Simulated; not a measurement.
# The zinc atom (singlet): density functionals in def2-TZVPP, part 2 of 2

Gaussian basis; def2-TZVPP, all electrons in the functionals, frozen cores in the correlation of double hybrids and RPA.

### 16 HSE06 (restricted)

File in.yaml:

```yaml
crystal:
  periodic: [false, false, false]
  atoms:
    - {symbol: Zn, position_ang: [0.000000, 0.000000, 0.000000]}
basis:
  gaussian: {orbitals: def2-TZVPP}
hamiltonian: {xc: {name: HSE06}}
```

Command:

```sh
> dft run in.yaml --threads 1 --pin off --events-out ev --progress --plain --max-ram 2393MiB
```

Log:

```text
Functional definition: HSE06
  name "HSE06"
  cite "Heyd, Scuseria & Ernzerhof, J. Chem. Phys. 118, 8207 (2003) doi:10.1063/1.1564060"
  cite "Krukau, Vydrov, Izmaylov & Scuseria, J. Chem. Phys. 125, 224106 (2006) doi:10.1063/1.2404663"
  cite "Heyd & Scuseria, J. Chem. Phys. 120, 7274 (2004) doi:10.1063/1.1668634"
  cite "Ernzerhof & Perdew, J. Chem. Phys. 109, 3313 (1998) doi:10.1063/1.476928"
  cite "Perdew, Burke & Ernzerhof, Phys. Rev. Lett. 77, 3865 (1996) doi:10.1103/PhysRevLett.77.3865"
  parent pbe
  parameter a = 0.25
  parameter omega = 0.11/bohr
  # The whole range is PBE's own exchange, as in plane waves. The composition of these papers is wPBEh.
  exchange = pbe_x - a*pbe_x_sr(omega) + a*exact_x_sr(omega)
  correlation = pbe_c
584 factors; their error is unknown
26 factors; integrals over basis functions are off by at most 1.7e-5 eV
mean field evaluation 1: about -48412.6850 eV, gradient 1.7e1 eV
mean field evaluation 2: about -48412.2192 eV, gradient 3.3e1 eV
mean field evaluation 4: about -48412.8554 eV, gradient 1.2e-1 eV
mean field evaluation 8: about -48412.9379 eV, gradient 5.1e-4 eV
mean field -48412.93791655 eV, -1779.1426529653 hartree, gradient 3.3e-6 eV, S^2 0.000000; 0 other end points of the search recorded, 0 dependent functions left out
reference -48412.93794052 eV, -1779.1426538460 hartree; 15, 15 occupied and 49, 49 virtual orbitals, 584 factors
Total energy: -48412.93794052 eV, -1779.1426538460 hartree
```

It took 0.57 s on 1 thread of Intel Xeon Platinum 8375C at 2.90GHz, shared host.

### 17 B2PLYP (restricted)

Edit in.yaml of step 16 so:

```diff
@@ -6,2 +6,3 @@
   gaussian: {orbitals: def2-TZVPP}
-hamiltonian: {xc: {name: HSE06}}
+hamiltonian: {xc: {name: B2PLYP}}
+correlation: {electrons: outside_noble_gas}
```

The command is unchanged.

Log:

```text
Functional definition: B2PLYP
  name "B2PLYP"
  cite "Grimme, J. Chem. Phys. 124, 034108 (2006) doi:10.1063/1.2148954"
  cite "Becke, Phys. Rev. A 38, 3098 (1988) doi:10.1103/PhysRevA.38.3098"
  cite "Lee, Yang & Parr, Phys. Rev. B 37, 785 (1988) doi:10.1103/PhysRevB.37.785"
  parameter a = 0.53
  parameter c = 0.27
  exchange = (1 - a)*b88_x + a*exact_x
  correlation = (1 - c)*lyp_c + c*(mp2_os + mp2_ss)
451 factors; integrals over basis functions are off by at most 1.6e-4 eV
mean field evaluation 1: about -48408.0073 eV, gradient 8.4e0 eV
mean field evaluation 2: about -48408.0073 eV, gradient 8.4e0 eV
mean field evaluation 4: about -48408.0501 eV, gradient 2.5e-1 eV
mean field evaluation 8: about -48408.0501 eV, gradient 5.1e-4 eV
mean field -48408.05008409 eV, -1778.9630284353 hartree, gradient 2.3e-6 eV, S^2 0.000000; 0 other end points of the search recorded, 0 dependent functions left out
9 core orbitals not correlated: weight in the atoms' cores, before any rotation towards them, 1.000 or more for the frozen orbitals, at most 0.000 for the correlated occupied ones
reference -48408.05017160 eV, -1778.9630316515 hartree; 6, 6 occupied and 49, 49 virtual orbitals, 451 factors
second order -15.53882849 eV of doubles, -0.00000000 eV of singles
Total energy: -48412.24565529 eV, -1779.1172128334 hartree
```

It took 0.9 s on 1 thread of Intel Xeon Platinum 8375C at 2.90GHz, shared host.

### 18 PBE-QIDH (restricted)

Edit in.yaml of step 17 so:

```diff
@@ -6,3 +6,3 @@
   gaussian: {orbitals: def2-TZVPP}
-hamiltonian: {xc: {name: B2PLYP}}
+hamiltonian: {xc: {name: PBE-QIDH}}
 correlation: {electrons: outside_noble_gas}
```

Same command.

Log:

```text
Functional definition: PBE-QIDH
  name "PBE-QIDH"
  cite "Brémond, Sancho-García, Pérez-Jiménez & Adamo, J. Chem. Phys. 141, 031101 (2014) doi:10.1063/1.4890314"
  cite "Perdew, Burke & Ernzerhof, Phys. Rev. Lett. 77, 3865 (1996) doi:10.1103/PhysRevLett.77.3865"
  parameter a = 3^(-1/3)
  parameter c = 1/3
  exchange = (1 - a)*pbe_x + a*exact_x
  correlation = (1 - c)*pbe_c + c*(mp2_os + mp2_ss)
451 factors; integrals over basis functions are off by at most 1.6e-4 eV
mean field evaluation 1: about -48401.2164 eV, gradient 3.1e0 eV
mean field evaluation 2: about -48401.2165 eV, gradient 3.1e0 eV
mean field evaluation 4: about -48401.2243 eV, gradient 3.1e-1 eV
mean field evaluation 8: about -48401.2242 eV, gradient 2.9e-4 eV
mean field -48401.22421866 eV, -1778.7121825076 hartree, gradient 5.7e-6 eV, S^2 0.000000; 0 other end points of the search recorded, 0 dependent functions left out
9 core orbitals not correlated: weight in the atoms' cores, before any rotation towards them, 1.000 or more for the frozen orbitals, at most 0.000 for the correlated occupied ones
reference -48401.22422538 eV, -1778.7121827547 hartree; 6, 6 occupied and 49, 49 virtual orbitals, 451 factors
second order -14.61941211 eV of doubles, -0.00000000 eV of singles
Total energy: -48406.09736275 eV, -1778.8912672499 hartree
```

It took 0.84 s on 1 thread of Intel Xeon Platinum 8375C at 2.90GHz, shared host.

### 19 RPA-PBE

File in.yaml:

```yaml
crystal:
  periodic: [false, false, false]
  atoms:
    - {symbol: Zn, position_ang: [0.000000, 0.000000, 0.000000]}
basis:
  gaussian: {orbitals: def2-TZVPP}
hamiltonian: {xc: {name: PBE}}
correlation: {method: rpa, electrons: outside_noble_gas}
```

The command is unchanged.

Log:

```text
Functional definition: PBE
  name "PBE"
  cite "Perdew, Burke & Ernzerhof, Phys. Rev. Lett. 77, 3865 (1996) doi:10.1103/PhysRevLett.77.3865"
  parent pbe
  parameter kappa = 0.804
  parameter beta = 0.06672455060314922
  exchange = pbe_x(kappa = kappa, mu = beta*pi^2/3)
  correlation = pbe_c(beta = beta)
451 factors; integrals over basis functions are off by at most 1.6e-4 eV
mean field evaluation 1: about -48411.8551 eV, gradient 3.4e1 eV
mean field evaluation 2: about -48411.8549 eV, gradient 3.4e1 eV
mean field evaluation 4: about -48412.5851 eV, gradient 2.4e0 eV
mean field evaluation 8: about -48412.5899 eV, gradient 1.2e-4 eV
mean field -48412.58989393 eV, -1779.1298633698 hartree, gradient 9.1e-7 eV, S^2 0.000000; 0 other end points of the search recorded, 0 dependent functions left out
9 core orbitals not correlated: weight in the atoms' cores, before any rotation towards them, 1.000 or more for the frozen orbitals, at most 0.000 for the correlated occupied ones
reference -48375.71763699 eV, -1777.7748329204 hartree; 6, 6 occupied and 49, 49 virtual orbitals, 451 factors
Total energy: -48392.50583442 eV, -1778.3917877963 hartree
```

It took 0.78 s on 1 thread of Intel Xeon Platinum 8375C at 2.90GHz, shared host.

### 20 Side by side

```tsv
functional	energy (eV)	⟨S²⟩	time
SPW92	-48340.9772	0.000	0.27 s
PBE	-48412.5899	0.000	0.39 s
BLYP	-48422.4717	0.000	0.45 s
revPBE	-48416.6852	0.000	0.39 s
r2SCAN	-48419.2357	0.000	0.72 s
B97M-V	-48410.1332	0.000	1.3 s
PBE0	-48412.9807	0.000	0.48 s
B3LYP	-48421.3770	0.000	0.51 s
r2SCANh	-48418.8118	0.000	0.81 s
r2SCAN0	-48418.2021	0.000	0.84 s
BHLYP	-48418.7670	0.000	0.54 s
CAM-B3LYP	-48422.8786	0.000	0.63 s
wB97X-V	-48415.0159	0.000	1.2 s
wB97M-V	-48417.1517	0.000	1.3 s
HSE06	-48412.9379	0.000	0.57 s
B2PLYP	-48412.2457	0.000	0.9 s
PBE-QIDH	-48406.0974	0.000	0.84 s
RPA-PBE	-48392.5058	0.000	0.78 s
```

Orbital levels of the runs that wrote orbitals: PBE HOMO -5.83, LUMO -1.09 eV; PBE0 HOMO -6.55, LUMO -0.47 eV; wB97M-V HOMO -8.63, LUMO 0.97 eV.

### 21 Results

What follows sums up all 2 parts.

| quantity | value |
| --- | --- |
| spread of total energies | 81.9 eV |
| quickest, slowest | SPW92 0.27 s, wB97M-V 1.3 s |

Total energies of different functionals can't be ranked; only differences within one functional count. These atomic energies are the zero for atomisation energies at the same level.
